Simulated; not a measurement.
**CH9N3Zr: single points with varied inputs**

Aim: run CH9N3Zr under a spread of inputs, and see what each costs and gives.

Computed with an electronic-structure code, Gaussian basis. Level: the settings change from run to run.

## Step 1: The relaxed structure

An earlier PBE0-D4 in a triple-zeta def2 set relaxation fixed the geometry. Zr takes a core potential in def2 sets; no spin-orbit term is included.

SMILES `[CH3][Zr]([NH2])([NH2])[NH2]`, 14 atoms, charge 0, spin multiplicity 1.

Atoms are counted from 1 here; the program's logs count them from 0.

Bond lengths: C1–Zr2 2.248 Å, C1–H6 1.097 Å, C1–H7 1.097 Å, C1–H8 1.097 Å, Zr2–N3 2.039 Å, Zr2–N4 2.039 Å, Zr2–N5 2.039 Å, N3–H9 1.012 Å, N3–H10 1.010 Å, N4–H11 1.012 Å, N4–H12 1.010 Å, N5–H13 1.012 Å, N5–H14 1.010 Å. Angles: Zr2–C1–H6 111.7°, Zr2–C1–H7 111.7°, Zr2–C1–H8 111.7°, H6–C1–H7 107.2°, H6–C1–H8 107.2°, H7–C1–H8 107.2°, C1–Zr2–N3 108.0°, C1–Zr2–N4 108.0°, C1–Zr2–N5 108.0°, N3–Zr2–N4 110.9°, N3–Zr2–N5 110.9°, N4–Zr2–N5 110.9°, Zr2–N3–H9 123.4°, Zr2–N3–H10 128.1°, H9–N3–H10 108.4°, Zr2–N4–H11 123.4°, Zr2–N4–H12 128.0°, H11–N4–H12 108.4° and more.

As a file:

```
C    -0.75663   -0.05420    1.83739
Zr    0.09919    0.00707   -0.24095
N    -0.71695    1.60323   -1.21297
N    -0.38676   -1.73893   -1.17582
N     2.12248    0.20866   -0.08510
H    -0.23073   -0.77858    2.47143
H    -1.81608   -0.33852    1.83145
H    -0.68621    0.92146    2.33382
H    -0.72475    2.54231   -0.83475
H    -1.21914    1.60822   -2.08959
H    -1.33012   -2.10354   -1.22169
H     0.23483   -2.40686   -1.60962
H     2.70067   -0.39307    0.48813
H     2.71022    0.92274   -0.49173
```

## Step 2: B97M-V/def2-SVP

File in.yaml:

```yaml
crystal:
  periodic: [false, false, false]
  atoms:
    - {symbol: C, position_ang: [-0.756627, -0.054197, 1.837391]}
    - {symbol: Zr, position_ang: [0.099189, 0.007068, -0.240954]}
    - {symbol: N, position_ang: [-0.716952, 1.603233, -1.212971]}
    - {symbol: N, position_ang: [-0.386762, -1.738935, -1.175820]}
    - {symbol: N, position_ang: [2.122479, 0.208662, -0.085102]}
    - {symbol: H, position_ang: [-0.230730, -0.778576, 2.471431]}
    - {symbol: H, position_ang: [-1.816076, -0.338518, 1.831449]}
    - {symbol: H, position_ang: [-0.686209, 0.921458, 2.333824]}
    - {symbol: H, position_ang: [-0.724751, 2.542313, -0.834748]}
    - {symbol: H, position_ang: [-1.219144, 1.608221, -2.089591]}
    - {symbol: H, position_ang: [-1.330122, -2.103545, -1.221686]}
    - {symbol: H, position_ang: [0.234828, -2.406863, -1.609622]}
    - {symbol: H, position_ang: [2.700667, -0.393069, 0.488128]}
    - {symbol: H, position_ang: [2.710220, 0.922736, -0.491730]}
basis:
  gaussian: {orbitals: def2-SVP}
hamiltonian: {xc: {name: B97M-V}}
output: {forces: true}
```

Command:

```sh
dft run in.yaml --threads 4 --pin off --events-out ev --progress --plain --max-ram 11315MiB
```

The log of the run, shortened:

```text
Functional definition: B97M-V
  name "B97M-V"
  cite "Mardirossian & Head-Gordon, J. Chem. Phys. 142, 074111 (2015) doi:10.1063/1.4907719"
  cite "Becke, J. Chem. Phys. 107, 8554 (1997) doi:10.1063/1.475007"
  cite "Vydrov & Van Voorhis, J. Chem. Phys. 133, 244103 (2010) doi:10.1063/1.3521275"
  # Of w^i u^j: cxij and so on, Table III.
[...]
  gx(w, u) = cx00 + cx01*u + cx02*u^2 + (cx10 + cx11*u)*w
  gss(w, u) = css00 + css02*u^2 + css10*w + (css32*w^3 + css42*w^4)*u^2
  gos(w, u) = cos00 + cos01*u + cos03*u^3 + cos10*w + cos32*w^3*u^2
[...]
      + integral(e_c_pw_mod_opposite_spin*gos(b97_w_opposite, b97_u_opposite)) + vv10(b, c)
1474 factors; their error is unknown
[...]
mean field -6932.36332077 eV, -254.7596531137 hartree, gradient 2.5e-5 eV, S^2 0.000000; 0 other end points of the search recorded, 0 dependent functions left out
[...]
reference -6932.36347454 eV, -254.7596587647 hartree; 24, 24 occupied and 108, 108 virtual orbitals, 1474 factors
Total energy: -6932.36347454 eV, -254.7596587647 hartree
Atom 0 at    -0.756627    -0.054197     1.837391 Å, force     0.081139     0.005789    -0.196746 eV/Å
Atom 1 at     0.099189     0.007068    -0.240954 Å, force    -0.029724    -0.002132     0.072078 eV/Å
Atom 2 at    -0.716952     1.603233    -1.212971 Å, force     0.057453    -0.126881     0.036360 eV/Å
Atom 3 at    -0.386762    -1.738935    -1.175820 Å, force     0.063218     0.120644     0.046164 eV/Å
Atom 4 at     2.122479     0.208662    -0.085102 Å, force    -0.137912     0.005453    -0.040206 eV/Å
Atom 5 at    -0.230730    -0.778576     2.471431 Å, force     0.050051    -0.100257     0.144208 eV/Å
Atom 6 at    -1.816076    -0.338518     1.831449 Å, force    -0.168601    -0.042335     0.055852 eV/Å
Atom 7 at    -0.686209     0.921458     2.333824 Å, force    -0.014988     0.132950     0.124282 eV/Å
Atom 8 at    -0.724751     2.542313    -0.834748 Å, force    -0.050385     0.189615    -0.004612 eV/Å
Atom 9 at    -1.219144     1.608221    -2.089591 Å, force    -0.106171     0.113372    -0.145246 eV/Å
Atom 10 at    -1.330122    -2.103545    -1.221686 Å, force    -0.132302    -0.137005    -0.047996 eV/Å
Atom 11 at     0.234828    -2.406863    -1.609622 Å, force     0.021223    -0.185514    -0.101755 eV/Å
Atom 12 at     2.700667    -0.393069     0.488128 Å, force     0.171158    -0.053638     0.079683 eV/Å
Atom 13 at     2.710220     0.922736    -0.491730 Å, force     0.195840     0.079940    -0.022066 eV/Å
Dipole moment:     0.105718     0.007525    -0.256900 e Å
```

It took 9 s on 4 threads of Arm Neoverse V1, shared host; peak memory 0.3 GiB.

Largest force 0.213 eV/Å, dipole 1.33 D.

## Step 3: r2SCANh/def2-SVP

Options: D3(BJ) dispersion, the search for lower states set to light.

Edit in.yaml of step 2 so:

```diff
@@ -19,3 +19,3 @@
   gaussian: {orbitals: def2-SVP}
-hamiltonian: {xc: {name: B97M-V}}
-output: {forces: true}
+hamiltonian: {xc: {name: r2SCANh}, dispersion: d3bj}
+scf: {lower_state_search: light}
```

The command is unchanged.

The log of the run, shortened:

```text
Warning: the engine holds no damping parameters fitted to this dispersion correction and functional, so the run takes those fitted to r2scanh beside the three-body term, which d3bj leaves out (hamiltonian.dispersion, under Limitations)
Functional definition: r2SCANh
  name "r2SCANh"
  cite "Bursch, Neugebauer, Ehlert & Grimme, J. Chem. Phys. 156, 134105 (2022) doi:10.1063/5.0086040"
  cite "Furness, Kaplan, Ning, Perdew & Sun, J. Phys. Chem. Lett. 11, 8208 (2020) doi:10.1021/acs.jpclett.0c02405"
  cite "Furness, Kaplan, Ning, Perdew & Sun, J. Phys. Chem. Lett. 11, 9248 (2020) doi:10.1021/acs.jpclett.0c03077"
  parent r2scan
[...]
1474 factors; their error is unknown
[...]
mean field -6929.61283950 eV, -254.6585747914 hartree, gradient 2.9e-5 eV, S^2 0.000000; 0 other end points of the search recorded, 0 dependent functions left out
reference -6929.61287675 eV, -254.6585761601 hartree; 24, 24 occupied and 108, 108 virtual orbitals, 1474 factors
Total energy: -6929.70344606 eV, -254.6619045211 hartree
```

It took 3.5 s on 4 threads of Arm Neoverse V1, shared host; peak memory 0.3 GiB.

## Step 4: PBE-QIDH/def2-TZVPP

Options: the search for lower states set to full.

Edit in.yaml of step 3 so:

```diff
@@ -18,4 +18,5 @@
 basis:
-  gaussian: {orbitals: def2-SVP}
-hamiltonian: {xc: {name: r2SCANh}, dispersion: d3bj}
-scf: {lower_state_search: light}
+  gaussian: {orbitals: def2-TZVPP}
+hamiltonian: {xc: {name: PBE-QIDH}}
+scf: {lower_state_search: full}
+output: {forces: true}
```

Launched as before.

The log of the run, shortened:

```text
Functional definition: PBE-QIDH
  name "PBE-QIDH"
  cite "Brémond, Sancho-García, Pérez-Jiménez & Adamo, J. Chem. Phys. 141, 031101 (2014) doi:10.1063/1.4890314"
  cite "Perdew, Burke & Ernzerhof, Phys. Rev. Lett. 77, 3865 (1996) doi:10.1103/PhysRevLett.77.3865"
[...]
1813 factors; integrals over basis functions are off by at most 1.2e-3 eV
[...]
mean field -6918.58250291 eV, -254.2532173983 hartree, gradient 4.5e-6 eV, S^2 0.000000; 3 other end points of the search recorded, 0 dependent functions left out
4 core orbitals not correlated: weight in the atoms' cores, before any rotation towards them, 1.000 or more for the frozen orbitals, at most 0.000 for the correlated occupied ones
reference -6918.58252805 eV, -254.2532183223 hartree; 20, 20 occupied and 282, 282 virtual orbitals, 1813 factors
second order -36.60269465 eV of doubles, -0.00000000 eV of singles
[...]
Atom 4 at     2.122479     0.208662    -0.085102 Å, force     0.072229     0.010273     0.020214 eV/Å
Atom 5 at    -0.230730    -0.778576     2.471431 Å, force    -0.081646     0.114456    -0.102235 eV/Å
Atom 6 at    -1.816076    -0.338518     1.831449 Å, force     0.167994     0.044498    -0.001409 eV/Å
Atom 7 at    -0.686209     0.921458     2.333824 Å, force    -0.010445    -0.153552    -0.080739 eV/Å
Atom 8 at    -0.724751     2.542313    -0.834748 Å, force    -0.003530    -0.181681    -0.090560 eV/Å
Atom 9 at    -1.219144     1.608221    -2.089591 Å, force     0.095313     0.017526     0.175169 eV/Å
Atom 10 at    -1.330122    -2.103545    -1.221686 Å, force     0.193355     0.061313    -0.002105 eV/Å
Atom 11 at     0.234828    -2.406863    -1.609622 Å, force    -0.137306     0.120074     0.082442 eV/Å
Atom 12 at     2.700667    -0.393069     0.488128 Å, force    -0.101699     0.126721    -0.121485 eV/Å
Atom 13 at     2.710220     0.922736    -0.491730 Å, force    -0.100946    -0.147967     0.089465 eV/Å
Dipole moment:     0.100808     0.007179    -0.244954 e Å
```

Wall time 37 s (4 threads of Arm Neoverse V1, shared host); peak memory 1.1 GiB.

Largest force 0.203 eV/Å, dipole 1.27 D.

## Step 5: B3LYP/def2-mTZVP

Set apart from the defaults: a grid of angular degree 11.

Edit in.yaml of step 4 so:

```diff
@@ -18,5 +18,3 @@
 basis:
-  gaussian: {orbitals: def2-TZVPP}
-hamiltonian: {xc: {name: PBE-QIDH}}
-scf: {lower_state_search: full}
-output: {forces: true}
+  gaussian: {orbitals: def2-mTZVP, final_grid: {core_spheres: 5, valence_spheres: 4, degree: 11}}
+hamiltonian: {xc: {name: B3LYP}}
```

Same command.

The log of the run, shortened:

```text
Functional definition: B3LYP
  name "B3LYP"
  cite "Stephens, Devlin, Chabalowski & Frisch, J. Phys. Chem. 98, 11623 (1994) doi:10.1021/j100096a001"
  cite "Becke, Phys. Rev. A 38, 3098 (1988) doi:10.1103/PhysRevA.38.3098"
  cite "Lee, Yang & Parr, Phys. Rev. B 37, 785 (1988) doi:10.1103/PhysRevB.37.785"
  cite "Vosko, Wilk & Nusair, Can. J. Phys. 58, 1200 (1980) doi:10.1139/p80-159"
[...]
1349 factors; their error is unknown
[...]
mean field -6939.70801092 eV, -255.0295654982 hartree, gradient 5.8e-5 eV, S^2 0.000000; 0 other end points of the search recorded, 0 dependent functions left out
reference -6939.70834828 eV, -255.0295778958 hartree; 24, 24 occupied and 112, 112 virtual orbitals, 1349 factors
Total energy: -6939.70834828 eV, -255.0295778958 hartree
```

Wall time 1.8 s (4 threads of Arm Neoverse V1, shared host).

## Step 6: CAM-B3LYP/def2-TZVPP

This run has a grid of angular degree 47, D3(BJ) dispersion.

Edit in.yaml of step 5 so:

```diff
@@ -18,3 +18,3 @@
 basis:
-  gaussian: {orbitals: def2-mTZVP, final_grid: {core_spheres: 5, valence_spheres: 4, degree: 11}}
-hamiltonian: {xc: {name: B3LYP}}
+  gaussian: {orbitals: def2-TZVPP, final_grid: {core_spheres: 20, valence_spheres: 16, degree: 47}}
+hamiltonian: {xc: {name: CAM-B3LYP}, dispersion: d3bj}
```

Same command.

The log of the run, shortened:

```text
Functional definition: CAM-B3LYP
  name "CAM-B3LYP"
  cite "Yanai, Tew & Handy, Chem. Phys. Lett. 393, 51 (2004) doi:10.1016/j.cplett.2004.06.011"
  cite "Iikura, Tsuneda, Yanai & Hirao, J. Chem. Phys. 115, 3540 (2001) doi:10.1063/1.1383587"
  cite "Becke, Phys. Rev. A 38, 3098 (1988) doi:10.1103/PhysRevA.38.3098"
  cite "Lee, Yang & Parr, Phys. Rev. B 37, 785 (1988) doi:10.1103/PhysRevB.37.785"
  cite "Vosko, Wilk & Nusair, Can. J. Phys. 58, 1200 (1980) doi:10.1139/p80-159"
[...]
  # Exact exchange under (alpha + beta erf(omega r))/r, Becke's under what is left of 1/r.
[...]
1522 factors; their error is unknown
454 factors; integrals over basis functions are off by at most 1.0e-5 eV
[...]
mean field -6936.43139888 eV, -254.9091522266 hartree, gradient 6.0e-5 eV, S^2 0.000000; 0 other end points of the search recorded, 0 dependent functions left out
reference -6936.43158515 eV, -254.9091590722 hartree; 24, 24 occupied and 282, 282 virtual orbitals, 1522 factors
Total energy: -6936.68222943 eV, -254.9183700795 hartree
```

It took 8.5 s on 4 threads of Arm Neoverse V1, shared host; peak memory 0.81 GiB.

## Step 7: revPBE0/def2-SVP

Options: atoms shaken by 0.15 Å, a point charge of 2.00 e beside it.

File in.yaml:

```yaml
crystal:
  periodic: [false, false, false]
  atoms:
    - {symbol: C, position_ang: [-0.872667, -0.073589, 1.769201]}
    - {symbol: Zr, position_ang: [0.284004, -0.016877, -0.354554]}
    - {symbol: N, position_ang: [-0.740073, 1.463209, -1.129651]}
    - {symbol: N, position_ang: [-0.290783, -1.688581, -1.175761]}
    - {symbol: N, position_ang: [2.127152, 0.385260, -0.265054]}
    - {symbol: H, position_ang: [-0.061995, -0.892357, 2.663702]}
    - {symbol: H, position_ang: [-1.494356, -0.323407, 1.635889]}
    - {symbol: H, position_ang: [-0.698356, 0.764583, 2.577456]}
    - {symbol: H, position_ang: [-0.842840, 2.617899, -0.746372]}
    - {symbol: H, position_ang: [-0.993305, 1.449727, -1.965555]}
    - {symbol: H, position_ang: [-1.535297, -1.872493, -0.969398]}
    - {symbol: H, position_ang: [0.350398, -2.586916, -1.618949]}
    - {symbol: H, position_ang: [2.686186, -0.475802, 0.460790]}
    - {symbol: H, position_ang: [2.753795, 0.837159, -0.618903]}
basis:
  gaussian: {orbitals: def2-SVP, point_charges: [{charge: 2.00, position_ang: [6.092, -0.255, -0.032]}]}
hamiltonian: {xc: {name: revPBE0}}
```

The command is unchanged.

The log of the run:

```text
Functional definition: revPBE0
  name "revPBE0"
  cite "Zhang & Yang, Phys. Rev. Lett. 80, 890 (1998) doi:10.1103/PhysRevLett.80.890"
  cite "Adamo & Barone, J. Chem. Phys. 110, 6158 (1999) doi:10.1063/1.478522"
  cite "Perdew, Burke & Ernzerhof, Phys. Rev. Lett. 77, 3865 (1996) doi:10.1103/PhysRevLett.77.3865"
  parameter a = 0.25
  parameter kappa = 1.245
  parameter beta = 0.06672455060314922
  exchange = (1 - a)*pbe_x(kappa = kappa, mu = beta*pi^2/3) + a*exact_x
  correlation = pbe_c(beta = beta)
1549 factors; their error is unknown
mean field evaluation 1: about -6890.7220 eV, gradient 1.1e2 eV
mean field evaluation 2: about -6825.9951 eV, gradient 1.7e2 eV
mean field evaluation 4: about -6915.7208 eV, gradient 1.8e1 eV
mean field evaluation 8: about -6916.3952 eV, gradient 1.5e-1 eV
mean field evaluation 16: about -6916.4065 eV, gradient 2.9e-4 eV
mean field -6916.40652452 eV, -254.1732516673 hartree, gradient 7.9e-5 eV, S^2 0.000000; 0 other end points of the search recorded, 0 dependent functions left out
reference -6916.40661950 eV, -254.1732551579 hartree; 24, 24 occupied and 108, 108 virtual orbitals, 1549 factors
Total energy: -6916.40661950 eV, -254.1732551579 hartree
```

Run time: 1.6 s. Hardware: 4 threads of Arm Neoverse V1, shared host; peak memory 0.26 GiB.

## Step 8: SVWN5/cc-pVTZ-DK

This run has charge +1, multiplicity 2, high accuracy.

File in.yaml:

```yaml
crystal:
  periodic: [false, false, false]
  atoms:
    - {symbol: C, position_ang: [-0.756627, -0.054197, 1.837391]}
    - {symbol: Zr, position_ang: [0.099189, 0.007068, -0.240954]}
    - {symbol: N, position_ang: [-0.716952, 1.603233, -1.212971]}
    - {symbol: N, position_ang: [-0.386762, -1.738935, -1.175820]}
    - {symbol: N, position_ang: [2.122479, 0.208662, -0.085102]}
    - {symbol: H, position_ang: [-0.230730, -0.778576, 2.471431]}
    - {symbol: H, position_ang: [-1.816076, -0.338518, 1.831449]}
    - {symbol: H, position_ang: [-0.686209, 0.921458, 2.333824]}
    - {symbol: H, position_ang: [-0.724751, 2.542313, -0.834748]}
    - {symbol: H, position_ang: [-1.219144, 1.608221, -2.089591]}
    - {symbol: H, position_ang: [-1.330122, -2.103545, -1.221686]}
    - {symbol: H, position_ang: [0.234828, -2.406863, -1.609622]}
    - {symbol: H, position_ang: [2.700667, -0.393069, 0.488128]}
    - {symbol: H, position_ang: [2.710220, 0.922736, -0.491730]}
basis:
  gaussian: {orbitals: cc-pVTZ-DK}
total_charge: 1
magnetization: {spin_polarized: true, initial_magnetization: 1}
hamiltonian: {xc: {name: SVWN5}}
accuracy: high
```

Launched as before.

The log of the run:

```text
Functional definition: SVWN5
  name "SVWN5"
  cite "Dirac, Proc. Camb. Phil. Soc. 26, 376 (1930) doi:10.1017/S0305004100016108"
  cite "Slater, Phys. Rev. 81, 385 (1951) doi:10.1103/PhysRev.81.385"
  cite "Vosko, Wilk & Nusair, Can. J. Phys. 58, 1200 (1980) doi:10.1139/p80-159"
  exchange = slater_x
  correlation = vwn5_c
5844 factors; integrals over basis functions are off by at most 2.8e-8 eV
mean field evaluation 1: about -103355.9284 eV, gradient 1.1e2 eV
mean field evaluation 2: about -103111.2470 eV, gradient 2.3e2 eV
mean field evaluation 4: about -103391.1188 eV, gradient 4.7e1 eV
mean field evaluation 8: about -103401.3152 eV, gradient 1.1e1 eV
mean field evaluation 16: about -103402.0390 eV, gradient 1.5e-2 eV
mean field evaluation 32: about -103400.4224 eV, gradient 1.2e1 eV
mean field -103402.03901439 eV, -3799.9548453595 hartree, gradient 6.4e-8 eV, S^2 0.753852; 3 other end points of the search recorded, 0 dependent functions left out
reference -103402.03902266 eV, -3799.9548456633 hartree; 38, 37 occupied and 285, 286 virtual orbitals, 5844 factors
Total energy: -103402.03902266 eV, -3799.9548456633 hartree
Relativity: scalar
```

Run time: 48 s. Hardware: 4 threads of Arm Neoverse V1, shared host; peak memory 3.5 GiB.

⟨S²⟩ 0.754.

## Step 9: wB97/ANO-RCC-VTZP

Edit in.yaml of step 8 so:

```diff
@@ -18,6 +18,4 @@
 basis:
-  gaussian: {orbitals: cc-pVTZ-DK}
-total_charge: 1
-magnetization: {spin_polarized: true, initial_magnetization: 1}
-hamiltonian: {xc: {name: SVWN5}}
-accuracy: high
+  gaussian: {orbitals: ANO-RCC-VTZP}
+hamiltonian: {xc: {name: wB97}}
+output: {forces: true}
```

Same command.

The log of the run:

```text
Functional definition: wB97
  name "wB97"
  cite "Chai & Head-Gordon, J. Chem. Phys. 128, 084106 (2008) doi:10.1063/1.2834918"
  cite "Becke, J. Chem. Phys. 107, 8554 (1997) doi:10.1063/1.475007"
  parameter omega = 0.4/bohr
  parameter cx1 = 1.13116
  parameter cx2 = -2.74915
  parameter cx3 = 12.0900
  parameter cx4 = -5.71642
  parameter css1 = -2.55352
  parameter css2 = 11.8926
  parameter css3 = -26.9452
  parameter css4 = 17.0927
  parameter cos1 = 3.99051
  parameter cos2 = -17.0066
  parameter cos3 = 1.07292
  parameter cos4 = 8.88211
  # The coefficients of nought are those of the uniform gas.
  exchange = spin_sum(e_x_unif_sr(omega)*poly(b97_u_x, 1, cx1, cx2, cx3, cx4)) + exact_x_lr(omega)
  correlation = spin_sum(e_c_pw_same_spin*poly(b97_u_same, 1, css1, css2, css3, css4))
      + integral(e_c_pw_opposite_spin*poly(b97_u_opposite, 1, cos1, cos2, cos3, cos4))
2018 factors; their error is unknown
767 factors; integrals over basis functions are off by at most 1.7e-5 eV
mean field evaluation 1: about -103568.5636 eV, gradient 9.4e1 eV
mean field evaluation 2: about -103566.5094 eV, gradient 1.0e2 eV
mean field evaluation 4: about -103585.4003 eV, gradient 2.4e0 eV
mean field evaluation 8: about -103585.4196 eV, gradient 6.6e-2 eV
mean field evaluation 16: about -103585.3822 eV, gradient 1.4e-4 eV
mean field -103585.38223125 eV, -3806.6925843045 hartree, gradient 4.8e-5 eV, S^2 0.000000; 0 other end points of the search recorded, 0 dependent functions left out
the calculation of the forces begins
reference -103585.38221392 eV, -3806.6925836677 hartree; 38, 38 occupied and 276, 276 virtual orbitals, 2018 factors
Total energy: -103585.38221392 eV, -3806.6925836677 hartree
Relativity: scalar
Atom 0 at    -0.756627    -0.054197     1.837391 Å, force     0.005868     0.000343    -0.014410 eV/Å
Atom 1 at     0.099189     0.007068    -0.240954 Å, force    -0.042259    -0.002933     0.103147 eV/Å
Atom 2 at    -0.716952     1.603233    -1.212971 Å, force    -0.040399     0.070483    -0.034516 eV/Å
Atom 3 at    -0.386762    -1.738935    -1.175820 Å, force    -0.025001    -0.077711    -0.033023 eV/Å
Atom 4 at     2.122479     0.208662    -0.085102 Å, force     0.086367     0.008474     0.015410 eV/Å
Atom 5 at    -0.230730    -0.778576     2.471431 Å, force    -0.020940     0.018770     0.001244 eV/Å
Atom 6 at    -1.816076    -0.338518     1.831449 Å, force     0.020529     0.006657     0.018026 eV/Å
Atom 7 at    -0.686209     0.921458     2.333824 Å, force    -0.009485    -0.026098     0.004767 eV/Å
Atom 8 at    -0.724751     2.542313    -0.834748 Å, force    -0.011318    -0.013453    -0.039375 eV/Å
Atom 9 at    -1.219144     1.608221    -2.089591 Å, force     0.011590     0.027678     0.015828 eV/Å
Atom 10 at    -1.330122    -2.103545    -1.221686 Å, force     0.035427    -0.014269    -0.019785 eV/Å
Atom 11 at     0.234828    -2.406863    -1.609622 Å, force    -0.033761     0.000019    -0.003484 eV/Å
Atom 12 at     2.700667    -0.393069     0.488128 Å, force     0.012329     0.030433    -0.028163 eV/Å
Atom 13 at     2.710220     0.922736    -0.491730 Å, force     0.011053    -0.028394     0.014335 eV/Å
Dipole moment:     0.093244     0.006634    -0.226593 e Å
```

Run time: 41 s. Hardware: 4 threads of Arm Neoverse V1, shared host; peak memory 1.5 GiB.

Largest force 0.112 eV/Å, dipole 1.18 D.

## Step 10: The runs in one table

```csv
level,charge,multiplicity,geometry,functions,energy (eV),time
B97M-V/def2-SVP,0,1,relaxed,132,-6932.363,9 s
r2SCANh/def2-SVP,0,1,relaxed,132,-6929.703,3.5 s
PBE-QIDH/def2-TZVPP,0,1,relaxed,306,-6930.783,37 s
B3LYP/def2-mTZVP,0,1,relaxed,136,-6939.708,1.8 s
CAM-B3LYP/def2-TZVPP,0,1,relaxed,306,-6936.682,8.5 s
revPBE0/def2-SVP,0,1,"shaken, point charge",132,-6916.407,1.6 s
SVWN5/cc-pVTZ-DK,1,2,relaxed,323,-103402.039,48 s
wB97/ANO-RCC-VTZP,0,1,relaxed,314,-103585.382,41 s
```

## Step 11: What came out

| quantity | value |
| --- | --- |
| runs | 8 |
| quickest | revPBE0/def2-SVP, 1.6 s |
| slowest | SVWN5/cc-pVTZ-DK, 48 s |
| spread of total energies, same state and geometry | 96655.7 eV |
| dipole, same state and geometry | 1.18 to 1.33 D |

What this shows: Run time spans a factor of 30, from revPBE0/def2-SVP to SVWN5/cc-pVTZ-DK. The jobs differ in tasks and options as well as level. The totals spread over 96656 eV; they can't be compared across methods or bases. Some of these runs are scalar-relativistic and others not, which shifts the totals of all-electron atoms past neon by several eV an atom and more; core potentials, where a basis has them, take the core out of the total altogether. At the PBE0-D4/def2-TZVP geometry and in the same state, the sound runs without point charges leave forces up to 0.21 eV/Å (B97M-V/def2-SVP). At that geometry and state the dipole changes by 13 % between the lowest and highest value.
